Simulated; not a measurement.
# Molecular dynamics of K3AsF6

Input:

```yaml
accuracy: low
crystal:
  lattice:
    - [9.16772, 0.0, 0.0]
    - [0.0, 9.16772, 0.0]
    - [0.0, 0.0, 9.16772]
  atoms:
    - { symbol: K, position: [0.25, 0.25, 0.25] }
    - { symbol: K, position: [0.75, 0.75, 0.75] }
    - { symbol: K, position: [0.5, 0.5, 0.5] }
    - { symbol: As, position: [0.0, 0.0, 0.0] }
    - { symbol: F, position: [0.5, 0.5, 0.22533] }
    - { symbol: F, position: [0.77467, 0.5, 0.5] }
    - { symbol: F, position: [0.5, 0.5, 0.77467] }
    - { symbol: F, position: [0.5, 0.22533, 0.5] }
    - { symbol: F, position: [0.5, 0.77467, 0.5] }
    - { symbol: F, position: [0.22533, 0.5, 0.5] }
    - { symbol: K, position: [0.75, 0.75, 0.25] }
    - { symbol: K, position: [0.25, 0.25, 0.75] }
    - { symbol: K, position: [0.0, 0.0, 0.5] }
    - { symbol: As, position: [0.5, 0.5, 0.0] }
    - { symbol: F, position: [0.0, 0.0, 0.22533] }
    - { symbol: F, position: [0.27467, 0.0, 0.5] }
    - { symbol: F, position: [0.0, 0.0, 0.77467] }
    - { symbol: F, position: [0.0, 0.72533, 0.5] }
    - { symbol: F, position: [0.0, 0.27467, 0.5] }
    - { symbol: F, position: [0.72533, 0.0, 0.5] }
    - { symbol: K, position: [0.75, 0.25, 0.75] }
    - { symbol: K, position: [0.25, 0.75, 0.25] }
    - { symbol: K, position: [0.0, 0.5, 0.0] }
    - { symbol: As, position: [0.5, 0.0, 0.5] }
    - { symbol: F, position: [0.0, 0.5, 0.72533] }
    - { symbol: F, position: [0.27467, 0.5, 0.0] }
    - { symbol: F, position: [0.0, 0.5, 0.27467] }
    - { symbol: F, position: [0.0, 0.22533, 0.0] }
    - { symbol: F, position: [0.0, 0.77467, 0.0] }
    - { symbol: F, position: [0.72533, 0.5, 0.0] }
    - { symbol: K, position: [0.25, 0.75, 0.75] }
    - { symbol: K, position: [0.75, 0.25, 0.25] }
    - { symbol: K, position: [0.5, 0.0, 0.0] }
    - { symbol: As, position: [0.0, 0.5, 0.5] }
    - { symbol: F, position: [0.5, 0.0, 0.72533] }
    - { symbol: F, position: [0.77467, 0.0, 0.0] }
    - { symbol: F, position: [0.5, 0.0, 0.27467] }
    - { symbol: F, position: [0.5, 0.72533, 0.0] }
    - { symbol: F, position: [0.5, 0.27467, 0.0] }
    - { symbol: F, position: [0.22533, 0.0, 0.0] }
basis:
  ecutwfc: 420.0
kpoints:
  mp_grid: { grid: [1, 1, 1] }
hamiltonian:
  xc: pbe
  dispersion: d3bj
scf:
  occupations: { method: fermi_dirac, width: 0.05 }
  lower_state_search: "off"
md:
  timestep: 2
  n_steps: 400
  ensemble: npt_langevin
  temperature: 700.0
  initial_velocities: maxwell_boltzmann
  seed: 51305
  friction: 0.05
  pressure: 5.0
  fix_cell: [shape]
```

Command:

```bash
$ dft run input.yaml --threads 2 --pin off --max-ram 5120MiB --backend cpu --events-out ev --progress --plain --runs-dir out
```

It starts from a structure without forces on its atoms.

Output, in part (step lines):

```
md step     0: t =     0.00 fs  T =   682.5 K  F+E_penalty+E_count = -57317.41005968 eV  E_kin = 3.528798 eV  conserved = -57290.23617786 eV  P_inst = -0.9489 GPa  V = 770.5202 Å³  selection 1  (9 SCF iters)
md step     1: t =     2.00 fs  T =   654.2 K  F+E_penalty+E_count = -57317.39263648 eV  E_kin = 3.382710 eV  conserved = -57290.23533985 eV  P_inst = -0.8584 GPa  V = 770.0742 Å³  selection 1  (9 SCF iters)
md step     2: t =     4.00 fs  T =   652.9 K  F+E_penalty+E_count = -57317.34882953 eV  E_kin = 3.375754 eV  conserved = -57290.23461200 eV  P_inst = -0.7401 GPa  V = 769.2712 Å³  selection 1  (9 SCF iters)
md step     3: t =     6.00 fs  T =   618.3 K  F+E_penalty+E_count = -57317.27969539 eV  E_kin = 3.196674 eV  conserved = -57290.23477304 eV  P_inst = -0.6412 GPa  V = 768.5917 Å³  selection 1  (9 SCF iters)
md step     4: t =     8.00 fs  T =   625.0 K  F+E_penalty+E_count = -57317.19016128 eV  E_kin = 3.231434 eV  conserved = -57290.23439920 eV  P_inst = -0.5071 GPa  V = 767.7840 Å³  selection 1  (9 SCF iters)
md step     5: t =    10.00 fs  T =   564.1 K  F+E_penalty+E_count = -57317.09785876 eV  E_kin = 2.916872 eV  conserved = -57290.23321328 eV  P_inst = -0.4406 GPa  V = 766.7852 Å³  selection 1  (8 SCF iters)
md step     6: t =    12.00 fs  T =   556.9 K  F+E_penalty+E_count = -57317.01530739 eV  E_kin = 2.879317 eV  conserved = -57290.23319339 eV  P_inst = -0.3286 GPa  V = 765.5482 Å³  selection 1  (8 SCF iters)
md step     7: t =    14.00 fs  T =   605.5 K  F+E_penalty+E_count = -57316.93610829 eV  E_kin = 3.130810 eV  conserved = -57290.23368500 eV  P_inst = -0.1626 GPa  V = 763.9505 Å³  selection 1  (8 SCF iters)
[... lines left out ...]
```

The steps, from the saved trajectory:

```
time (fs)  T (K)  potential energy less start (eV)  conserved less start (meV/atom)  P (GPa)  volume (Å³)
        0    682                             0.000                             0.00     -0.9        770.5
       26    581                             0.843                             0.06      0.3        751.6
       52    612                             1.738                             0.02      2.8        713.2
       78    756                             1.864                            -0.04      3.9        690.7
      104    583                             2.400                             0.05      5.1        681.1
      130    684                             2.354                             0.02      4.5        675.9
      156    545                             2.321                             0.03      4.8        675.2
      182    882                             2.500                            -0.02      4.5        680.7
      208    720                             2.614                             0.00      4.7        676.6
      234    995                             2.348                            -0.08      5.6        676.1
      260    800                             2.422                             0.02      5.7        673.6
      286    700                             1.963                             0.07      4.4        680.0
      312    662                             2.644                             0.03      4.8        667.1
      338    708                             1.906                             0.02      5.0        664.5
      364    740                             2.394                             0.01      5.6        663.4
      390    761                             2.194                             0.06      6.5        662.3
      416    703                             1.596                             0.11      4.8        663.1
      442    754                             2.259                             0.05      6.3        653.5
      468    555                             2.524                             0.10      5.4        652.1
      494    678                             2.694                             0.09      7.2        651.2
      520    803                             1.897                             0.09      4.6        665.2
      546    651                             1.890                             0.16      5.1        664.4
      572    802                             2.001                             0.11      6.7        656.8
      598    623                             2.295                             0.12      5.0        655.2
      624    580                             2.957                             0.08      6.5        648.2
      650    641                             2.613                             0.09      5.5        656.3
      676    713                             2.704                             0.07      5.2        663.2
      702    639                             2.399                             0.08      4.5        673.3
      728    761                             2.129                             0.01      3.7        678.3
      754    749                             2.365                             0.05      4.8        674.1
      780    544                             2.171                             0.12      4.1        671.3
```

All steps were run. The conserved energy stayed within 0.2 meV per atom of its start (net change 0.13 meV per atom), so the integration is sound. A run of 0.8 ps of so small a system gives no equilibrium averages. Limits of this set-up: coarse k mesh, low accuracy level. The cell's volume went from 771 to 668 Å³.

Mean squared displacements from the first frame to the last, about the centre of mass, the cell's change included: K 0.25 Å², As 0.09 Å², F 0.54 Å².

Last frame:

```xyz
40
Lattice="8.7424 0.0000 0.0000 0.0000 8.7424 0.0000 0.0000 0.0000 8.7424" Properties=species:S:1:pos:R:3
K 2.059 1.853 2.702
K 6.561 6.432 6.784
K 4.034 4.322 4.707
As -0.129 0.084 0.402
F 3.777 4.436 2.145
F 6.748 5.020 4.274
F 4.820 3.780 6.955
F 4.444 1.980 4.529
F 4.396 6.658 5.178
F 1.964 3.734 4.883
K 6.262 6.641 2.257
K 2.913 2.306 6.587
K 0.084 -0.084 4.822
As 4.297 4.245 0.152
F 0.079 -0.985 2.183
F 2.333 -0.100 4.620
F 0.587 0.838 7.375
F 0.912 6.144 4.846
F -0.393 2.378 4.033
F 6.621 -0.527 4.664
K 7.219 1.994 6.553
K 2.169 6.321 2.341
K 0.219 4.351 -0.029
As 4.541 -0.246 4.689
F -0.440 4.248 6.288
F 2.475 3.967 -0.221
F 0.363 4.684 2.285
F -0.257 2.002 1.180
F -0.115 7.071 -0.736
F 6.458 4.756 0.515
K 2.380 6.885 6.811
K 6.224 2.551 2.657
K 4.276 -0.013 0.331
As -0.090 4.396 4.310
F 4.211 0.067 6.438
F 6.639 0.117 -0.573
F 4.080 -0.779 2.532
F 3.794 6.329 0.190
F 4.836 2.490 0.521
F 1.855 0.455 0.745
```

Run time: 11 min on 2 threads of AMD EPYC 9R45 (Zen 5), on a shared host, peak memory 0.96 GiB.
